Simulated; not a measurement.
# C₈H₁₄O: single points with varied inputs

How do the results and run time of C₈H₁₄O respond when the settings are drawn wide?

Computed with an electronic-structure code, Gaussian basis. Level: the settings change from run to run.

### 1 The geometry

The geometry comes from an earlier relaxation with PBE0-D4 in a triple-zeta def2 set; it is a stationary point, not always the lowest conformer.

SMILES `CC(=O)CCC=C(C)C`, 23 atoms, charge 0, spin multiplicity 1.

Atoms are counted from 1 here; the program's logs count them from 0.

Bond lengths: C1–C2 1.505 Å, C1–H10 1.093 Å, C1–H11 1.095 Å, C1–H12 1.089 Å, C2–O3 1.206 Å, C2–C4 1.512 Å, C4–C5 1.524 Å, C4–H13 1.099 Å, C4–H14 1.096 Å, C5–C6 1.494 Å, C5–H15 1.094 Å, C5–H16 1.091 Å, C6–C7 1.334 Å, C6–H17 1.087 Å, C7–C8 1.497 Å, C7–C9 1.496 Å, C8–H18 1.091 Å, C8–H19 1.096 Å and more. Angles: C2–C1–H10 111.2°, C2–C1–H11 108.8°, C2–C1–H12 110.3°, H10–C1–H11 106.9°, H10–C1–H12 110.4°, H11–C1–H12 109.1°, C1–C2–O3 121.8°, C1–C2–C4 116.1°, O3–C2–C4 122.2°, C2–C4–C5 114.3°, C2–C4–H13 105.9°, C2–C4–H14 108.9°, C5–C4–H13 110.6°, C5–C4–H14 111.1°, H13–C4–H14 105.5°, C4–C5–C6 112.5°, C4–C5–H15 108.1°, C4–C5–H16 108.8° and more.

### 2 HSE06/ANO-RCC-VTZP

This run has D3(BJ) dispersion.

The input, in.yaml:

```yaml
crystal:
  periodic: [false, false, false]
  atoms:
    - {symbol: C, position_ang: [0.385142, 0.845938, -3.473117]}
    - {symbol: C, position_ang: [-0.554090, 0.720010, -2.303982]}
    - {symbol: O, position_ang: [-1.603246, 0.131293, -2.392982]}
    - {symbol: C, position_ang: [-0.109449, 1.382321, -1.019979]}
    - {symbol: C, position_ang: [-0.896077, 0.951356, 0.211733]}
    - {symbol: C, position_ang: [-0.637397, -0.472170, 0.584885]}
    - {symbol: C, position_ang: [0.050626, -0.928520, 1.632480]}
    - {symbol: C, position_ang: [0.220247, -2.399909, 1.853239]}
    - {symbol: C, position_ang: [0.702365, -0.068494, 2.669234]}
    - {symbol: H, position_ang: [0.773031, 1.863766, -3.561642]}
    - {symbol: H, position_ang: [1.245883, 0.190656, -3.305604]}
    - {symbol: H, position_ang: [-0.115460, 0.548541, -4.392863]}
    - {symbol: H, position_ang: [-0.213721, 2.463478, -1.186140]}
    - {symbol: H, position_ang: [0.963595, 1.208337, -0.883738]}
    - {symbol: H, position_ang: [-1.961601, 1.074061, -0.005699]}
    - {symbol: H, position_ang: [-0.658333, 1.626389, 1.035595]}
    - {symbol: H, position_ang: [-1.058754, -1.205029, -0.099099]}
    - {symbol: H, position_ang: [-0.269011, -2.983874, 1.072606]}
    - {symbol: H, position_ang: [1.280993, -2.673710, 1.875324]}
    - {symbol: H, position_ang: [-0.197791, -2.700923, 2.820324]}
    - {symbol: H, position_ang: [0.299131, -0.293140, 3.662685]}
    - {symbol: H, position_ang: [1.776383, -0.278504, 2.718470]}
    - {symbol: H, position_ang: [0.577545, 0.998095, 2.488291]}
basis:
  gaussian: {orbitals: ANO-RCC-VTZP}
hamiltonian: {xc: {name: HSE06}, dispersion: d3bj}
```

Launch:

```console
> dft run in.yaml --threads 4 --pin off --events-out ev --progress --plain --max-ram 46080MiB --backend cuda --devices 0, --max-vram 37GiB
```

Standard output:

```text
Functional definition: HSE06
  name "HSE06"
  cite "Heyd, Scuseria & Ernzerhof, J. Chem. Phys. 118, 8207 (2003) doi:10.1063/1.1564060"
  cite "Krukau, Vydrov, Izmaylov & Scuseria, J. Chem. Phys. 125, 224106 (2006) doi:10.1063/1.2404663"
  cite "Heyd & Scuseria, J. Chem. Phys. 120, 7274 (2004) doi:10.1063/1.1668634"
  cite "Ernzerhof & Perdew, J. Chem. Phys. 109, 3313 (1998) doi:10.1063/1.476928"
  cite "Perdew, Burke & Ernzerhof, Phys. Rev. Lett. 77, 3865 (1996) doi:10.1103/PhysRevLett.77.3865"
  parent pbe
  parameter a = 0.25
  parameter omega = 0.11/bohr
  # The whole range is PBE's own exchange, as in plane waves. The composition of these papers is wPBEh.
  exchange = pbe_x - a*pbe_x_sr(omega) + a*exact_x_sr(omega)
  correlation = pbe_c
2814 factors; their error is unknown
217 factors; integrals over basis functions are off by at most 6.6e-7 eV
mean field evaluation 1: about -10548.7243 eV, gradient 9.0e1 eV
mean field evaluation 2: about -10537.5772 eV, gradient 1.1e2 eV
mean field evaluation 4: about -10567.0900 eV, gradient 9.8e0 eV
mean field evaluation 8: about -10567.2594 eV, gradient 1.8e-1 eV
mean field evaluation 16: about -10567.2107 eV, gradient 1.6e-4 eV
mean field -10567.21071923 eV, -388.3378312191 hartree, gradient 3.7e-5 eV, S^2 0.000000; 0 other end points of the search recorded, 0 dependent functions left out
reference -10567.21080296 eV, -388.3378342961 hartree; 35, 35 occupied and 431, 431 virtual orbitals, 2814 factors
Total energy: -10567.57017499 eV, -388.3510409745 hartree
Relativity: scalar
```

Wall time 9.5 s (1 × H100 (card shared with other runs) with 4 threads of AMD EPYC 7R13, shared host); peak host memory 1.5 GiB.

### 3 wB97X-V/def2-mTZVP

in.yaml: that of step 2 with these lines changed.

```diff
@@ -27,3 +27,3 @@
 basis:
-  gaussian: {orbitals: ANO-RCC-VTZP}
-hamiltonian: {xc: {name: HSE06}, dispersion: d3bj}
+  gaussian: {orbitals: def2-mTZVP}
+hamiltonian: {xc: {name: wB97X-V}}
```

Launch:

```console
> dft run in.yaml --threads 4 --pin off --events-out ev --progress --plain --max-ram 46080MiB --backend cpu
```

Standard output:

```text
Functional definition: wB97X-V
  name "wB97X-V"
  cite "Mardirossian & Head-Gordon, Phys. Chem. Chem. Phys. 16, 9904 (2014) doi:10.1039/C3CP54374A"
  cite "Becke, J. Chem. Phys. 107, 8554 (1997) doi:10.1063/1.475007"
  cite "Vydrov & Van Voorhis, J. Chem. Phys. 133, 244103 (2010) doi:10.1063/1.3521275"
  parameter omega = 0.3/bohr
  parameter cx = 0.167
  parameter cx1 = 0.603
  parameter cx2 = 1.194
  parameter css0 = 0.556
  parameter css1 = -0.257
  parameter cos0 = 1.219
  parameter cos1 = -1.850
  parameter b = 6.0
  parameter c = 0.01
  exchange = spin_sum(e_x_unif_sr(omega)*poly(b97_u_x, 1 - cx, cx1, cx2)) + cx*exact_x_sr(omega) + exact_x_lr(omega)
  correlation = spin_sum(e_c_pw_same_spin*poly(b97_u_same, css0, css1))
      + integral(e_c_pw_opposite_spin*poly(b97_u_opposite, cos0, cos1)) + vv10(b, c)
2240 factors; their error is unknown
609 factors; integrals over basis functions are off by at most 1.0e-5 eV
mean field evaluation 1: about -10562.2327 eV, gradient 6.6e1 eV
mean field evaluation 2: about -10565.7373 eV, gradient 5.7e1 eV
mean field evaluation 4: about -10571.5417 eV, gradient 3.1e0 eV
mean field evaluation 8: about -10571.5812 eV, gradient 1.8e-1 eV
mean field evaluation 16: about -10571.4712 eV, gradient 8.6e-4 eV
mean field -10571.47115558 eV, -388.4943993670 hartree, gradient 8.2e-5 eV, S^2 0.000000; 0 other end points of the search recorded, 0 dependent functions left out
reference -10571.47115281 eV, -388.4943992651 hartree; 35, 35 occupied and 183, 183 virtual orbitals, 2240 factors
Total energy: -10571.47115281 eV, -388.4943992651 hartree
```

It took 12 s on 4 threads of AMD EPYC 7R13, shared host.

### 4 r2SCAN0/def2-mTZVPP

Options: D4 dispersion, high accuracy, the search for lower states set to full.

in.yaml: that of step 3 with these lines changed.

```diff
@@ -27,3 +27,5 @@
 basis:
-  gaussian: {orbitals: def2-mTZVP}
-hamiltonian: {xc: {name: wB97X-V}}
+  gaussian: {orbitals: def2-mTZVPP}
+hamiltonian: {xc: {name: r2SCAN0}, dispersion: d4}
+accuracy: high
+scf: {lower_state_search: full}
```

Same command.

Standard output:

```text
Functional definition: r2SCAN0
  name "r2SCAN0"
  cite "Bursch, Neugebauer, Ehlert & Grimme, J. Chem. Phys. 156, 134105 (2022) doi:10.1063/5.0086040"
  cite "Furness, Kaplan, Ning, Perdew & Sun, J. Phys. Chem. Lett. 11, 8208 (2020) doi:10.1021/acs.jpclett.0c02405"
  cite "Furness, Kaplan, Ning, Perdew & Sun, J. Phys. Chem. Lett. 11, 9248 (2020) doi:10.1021/acs.jpclett.0c03077"
  parent r2scan
  parameter a = 0.25
  parameter k0 = 0.174
  parameter k1 = 0.065
  parameter a1 = 4.9479
  exchange = (1 - a)*r2scan_x(k0 = k0, k1 = k1, a1 = a1) + a*exact_x
  correlation = r2scan_c
5695 factors; integrals over basis functions are off by at most 1.5e-7 eV
mean field evaluation 1: about -10552.5090 eV, gradient 8.0e1 eV
mean field evaluation 2: about -10553.1645 eV, gradient 8.0e1 eV
mean field evaluation 4: about -10566.7480 eV, gradient 1.9e1 eV
mean field evaluation 8: about -10567.4140 eV, gradient 1.2e0 eV
mean field evaluation 16: about -10567.4175 eV, gradient 4.9e-4 eV
mean field -10567.41750702 eV, -388.3454305300 hartree, gradient 2.7e-8 eV, S^2 0.000000; 0 other end points of the search recorded, 0 dependent functions left out
reference -10567.41750786 eV, -388.3454305611 hartree; 35, 35 occupied and 211, 211 virtual orbitals, 5695 factors
Total energy: -10567.58527462 eV, -388.3515958756 hartree
```

It took 26 s on 4 threads of AMD EPYC 7R13, shared host; peak memory 2.4 GiB.

### 5 r2SCANh/def2-mTZVPP

Options: charge +1, multiplicity 2, restricted open-shell orbitals, D4 dispersion, high accuracy.

in.yaml: that of step 4 with these lines changed.

```diff
@@ -28,4 +28,6 @@
   gaussian: {orbitals: def2-mTZVPP}
-hamiltonian: {xc: {name: r2SCAN0}, dispersion: d4}
+total_charge: 1
+magnetization: {spin_polarized: false, initial_magnetization: 1}
+hamiltonian: {xc: {name: r2SCANh}, dispersion: d4}
 accuracy: high
-scf: {lower_state_search: full}
+output: {forces: true}
```

The command is unchanged.

Standard output:

```text
Functional definition: r2SCANh
  name "r2SCANh"
  cite "Bursch, Neugebauer, Ehlert & Grimme, J. Chem. Phys. 156, 134105 (2022) doi:10.1063/5.0086040"
  cite "Furness, Kaplan, Ning, Perdew & Sun, J. Phys. Chem. Lett. 11, 8208 (2020) doi:10.1021/acs.jpclett.0c02405"
  cite "Furness, Kaplan, Ning, Perdew & Sun, J. Phys. Chem. Lett. 11, 9248 (2020) doi:10.1021/acs.jpclett.0c03077"
  parent r2scan
  parameter a = 0.1
  parameter k0 = 0.174
  parameter k1 = 0.065
  parameter a1 = 4.9479
  exchange = (1 - a)*r2scan_x(k0 = k0, k1 = k1, a1 = a1) + a*exact_x
  correlation = r2scan_c
5696 factors; integrals over basis functions are off by at most 1.5e-7 eV
mean field evaluation 1: about -10538.0985 eV, gradient 9.7e1 eV
mean field evaluation 2: about -10538.3874 eV, gradient 9.7e1 eV
mean field evaluation 4: about -10551.7109 eV, gradient 6.3e1 eV
mean field evaluation 8: about -10558.8644 eV, gradient 1.6e1 eV
mean field evaluation 16: about -10559.7361 eV, gradient 2.8e-2 eV
mean field evaluation 32: about -10559.5842 eV, gradient 1.3e-4 eV
mean field -10559.73610031 eV, -388.0631440400 hartree, gradient 1.5e-8 eV, S^2 0.750000; 3 other end points of the search recorded, 0 dependent functions left out
the calculation of the forces begins
reference -10559.73610288 eV, -388.0631441348 hartree; 35, 34 occupied and 211, 212 virtual orbitals, 5696 factors
Total energy: -10559.87684844 eV, -388.0683164387 hartree
Atom 0 at     0.385142     0.845938    -3.473117 Å, force     0.095093     0.073385    -0.275425 eV/Å
Atom 1 at    -0.554090     0.720010    -2.303982 Å, force    -0.123166    -0.132759    -0.123893 eV/Å
Atom 2 at    -1.603246     0.131293    -2.392982 Å, force     0.132167     0.024244     0.164918 eV/Å
Atom 3 at    -0.109449     1.382321    -1.019979 Å, force     0.481965     0.290886    -0.189338 eV/Å
Atom 4 at    -0.896077     0.951356     0.211733 Å, force    -0.179156    -0.559988     0.643620 eV/Å
Atom 5 at    -0.637397    -0.472170     0.584885 Å, force    -1.631384     1.514915    -2.452053 eV/Å
Atom 6 at     0.050626    -0.928520     1.632480 Å, force     1.979657    -1.280840     2.992860 eV/Å
Atom 7 at     0.220247    -2.399909     1.853239 Å, force    -0.276758     0.200874    -0.549312 eV/Å
Atom 8 at     0.702365    -0.068494     2.669234 Å, force    -0.291499     0.270930    -0.414702 eV/Å
Atom 9 at     0.773031     1.863766    -3.561642 Å, force    -0.061348    -0.036238     0.069041 eV/Å
Atom 10 at     1.245883     0.190656    -3.305604 Å, force    -0.063361    -0.010014     0.065302 eV/Å
Atom 11 at    -0.115460     0.548541    -4.392863 Å, force    -0.010275     0.011089     0.083884 eV/Å
Atom 12 at    -0.213721     2.463478    -1.186140 Å, force    -0.007323    -0.056180     0.085483 eV/Å
Atom 13 at     0.963595     1.208337    -0.883738 Å, force    -0.002467     0.036555    -0.121862 eV/Å
Atom 14 at    -1.961601     1.074061    -0.005699 Å, force    -0.109883    -0.178893    -0.175218 eV/Å
Atom 15 at    -0.658333     1.626389     1.035595 Å, force     0.105697    -0.030371    -0.073024 eV/Å
Atom 16 at    -1.058754    -1.205029    -0.099099 Å, force    -0.115726    -0.023641     0.058415 eV/Å
Atom 17 at    -0.269011    -2.983874     1.072606 Å, force     0.032864    -0.005769     0.064409 eV/Å
Atom 18 at     1.280993    -2.673710     1.875324 Å, force    -0.005919     0.085410     0.097558 eV/Å
Atom 19 at    -0.197791    -2.700923     2.820324 Å, force     0.068714     0.102643     0.035130 eV/Å
Atom 20 at     0.299131    -0.293140     3.662685 Å, force     0.029321    -0.088991    -0.041075 eV/Å
Atom 21 at     1.776383    -0.278504     2.718470 Å, force    -0.060463    -0.139837     0.008158 eV/Å
Atom 22 at     0.577545     0.998095     2.488291 Å, force     0.013248    -0.067409     0.047122 eV/Å
Dipole moment:     0.549127     0.074001     0.428786 e Å
```

Wall time 76 s (4 threads of AMD EPYC 7R13, shared host); peak memory 2.9 GiB.

Largest force 3.810 eV/Å.

### 6 B2GP-PLYP/def2-mTZVPP

in.yaml: that of step 5 with these lines changed.

```diff
@@ -28,6 +28,2 @@
   gaussian: {orbitals: def2-mTZVPP}
-total_charge: 1
-magnetization: {spin_polarized: false, initial_magnetization: 1}
-hamiltonian: {xc: {name: r2SCANh}, dispersion: d4}
-accuracy: high
-output: {forces: true}
+hamiltonian: {xc: {name: B2GP-PLYP}}
```

Launched as before.

Standard output:

```text
Functional definition: B2GP-PLYP
  name "B2GP-PLYP"
  cite "Karton, Tarnopolsky, Lamère, Schatz & Martin, J. Phys. Chem. A 112, 12868 (2008) doi:10.1021/jp801805p"
  cite "Becke, Phys. Rev. A 38, 3098 (1988) doi:10.1103/PhysRevA.38.3098"
  cite "Lee, Yang & Parr, Phys. Rev. B 37, 785 (1988) doi:10.1103/PhysRevB.37.785"
  parameter a = 0.65
  parameter c = 0.36
  exchange = (1 - a)*b88_x + a*exact_x
  correlation = (1 - c)*lyp_c + c*(mp2_os + mp2_ss)
2295 factors; integrals over basis functions are off by at most 1.3e-3 eV
mean field evaluation 1: about -10536.4835 eV, gradient 6.3e1 eV
mean field evaluation 2: about -10536.4900 eV, gradient 6.3e1 eV
mean field evaluation 4: about -10545.3797 eV, gradient 1.0e1 eV
mean field evaluation 8: about -10545.5840 eV, gradient 4.7e-1 eV
mean field evaluation 16: about -10545.5849 eV, gradient 1.3e-4 eV
mean field -10545.58490524 eV, -387.5430972135 hartree, gradient 3.9e-6 eV, S^2 0.000000; 0 other end points of the search recorded, 0 dependent functions left out
9 core orbitals not correlated: weight in the atoms' cores, before any rotation towards them, 1.000 or more for the frozen orbitals, at most 0.000 for the correlated occupied ones
reference -10545.58506929 eV, -387.5431032421 hartree; 26, 26 occupied and 211, 211 virtual orbitals, 2295 factors
second order -42.99627995 eV of doubles, -0.00000000 eV of singles
Total energy: -10561.06373007 eV, -388.1119335340 hartree
```

It took 9.5 s on 4 threads of AMD EPYC 7R13, shared host.

### 7 wPBEh/def2-TZVPD

Set apart from the defaults: atoms shaken by 0.03 Å.

The input, in.yaml:

```yaml
crystal:
  periodic: [false, false, false]
  atoms:
    - {symbol: C, position_ang: [0.324589, 0.818344, -3.475166]}
    - {symbol: C, position_ang: [-0.587303, 0.715524, -2.344947]}
    - {symbol: O, position_ang: [-1.559098, 0.097806, -2.433269]}
    - {symbol: C, position_ang: [-0.116518, 1.406000, -1.020932]}
    - {symbol: C, position_ang: [-0.951684, 0.958895, 0.258778]}
    - {symbol: C, position_ang: [-0.576492, -0.463349, 0.554608]}
    - {symbol: C, position_ang: [0.038981, -0.941497, 1.612814]}
    - {symbol: C, position_ang: [0.191195, -2.442297, 1.810205]}
    - {symbol: C, position_ang: [0.690122, -0.152744, 2.713721]}
    - {symbol: H, position_ang: [0.748714, 1.882648, -3.546236]}
    - {symbol: H, position_ang: [1.228095, 0.191808, -3.311097]}
    - {symbol: H, position_ang: [-0.102288, 0.534446, -4.400806]}
    - {symbol: H, position_ang: [-0.243559, 2.471222, -1.221265]}
    - {symbol: H, position_ang: [0.955249, 1.213031, -0.876687]}
    - {symbol: H, position_ang: [-1.953616, 1.114852, 0.019366]}
    - {symbol: H, position_ang: [-0.692666, 1.584638, 1.085592]}
    - {symbol: H, position_ang: [-1.057348, -1.213395, -0.110588]}
    - {symbol: H, position_ang: [-0.268514, -3.016830, 1.046626]}
    - {symbol: H, position_ang: [1.306545, -2.705256, 1.895573]}
    - {symbol: H, position_ang: [-0.180361, -2.689246, 2.858588]}
    - {symbol: H, position_ang: [0.304876, -0.339772, 3.693120]}
    - {symbol: H, position_ang: [1.774322, -0.212012, 2.716562]}
    - {symbol: H, position_ang: [0.636009, 0.945552, 2.440916]}
basis:
  gaussian: {orbitals: def2-TZVPD}
hamiltonian: {xc: {name: wPBEh}}
```

Launch:

```console
> dft run in.yaml --threads 4 --pin off --events-out ev --progress --plain --max-ram 46080MiB --backend cuda --devices 0, --max-vram 37GiB
```

Standard output:

```text
Functional definition: wPBEh
  name "wPBEh"
  cite "Heyd, Scuseria & Ernzerhof, J. Chem. Phys. 118, 8207 (2003) doi:10.1063/1.1564060"
  cite "Krukau, Vydrov, Izmaylov & Scuseria, J. Chem. Phys. 125, 224106 (2006) doi:10.1063/1.2404663"
  cite "Heyd & Scuseria, J. Chem. Phys. 120, 7274 (2004) doi:10.1063/1.1668634"
  cite "Ernzerhof & Perdew, J. Chem. Phys. 109, 3313 (1998) doi:10.1063/1.476928"
  cite "Perdew, Burke & Ernzerhof, Phys. Rev. Lett. 77, 3865 (1996) doi:10.1103/PhysRevLett.77.3865"
  parent pbe
  parameter a = 0.25
  parameter omega = 0.11/bohr
  exchange = wpbe_x - a*pbe_x_sr(omega) + a*exact_x_sr(omega)
  correlation = pbe_c
2290 factors; their error is unknown
305 factors; integrals over basis functions are off by at most 3.4e-7 eV
mean field evaluation 1: about -10543.4587 eV, gradient 9.2e1 eV
mean field evaluation 2: about -10529.5978 eV, gradient 1.2e2 eV
mean field evaluation 4: about -10562.6355 eV, gradient 1.0e1 eV
mean field evaluation 8: about -10562.8406 eV, gradient 2.7e-1 eV
mean field evaluation 16: about -10562.8039 eV, gradient 1.5e-3 eV
mean field -10562.80387755 eV, -388.1758827745 hartree, gradient 5.3e-5 eV, S^2 0.000000; 0 other end points of the search recorded, 0 dependent functions left out
reference -10562.80395202 eV, -388.1758855109 hartree; 35, 35 occupied and 427, 427 virtual orbitals, 2290 factors
Total energy: -10562.80395202 eV, -388.1758855109 hartree
```

Run time: 2.9 s. Hardware: 1 × H100 (card shared with other runs) with 4 threads of AMD EPYC 7R13, shared host.

[end of part 1 of 2]
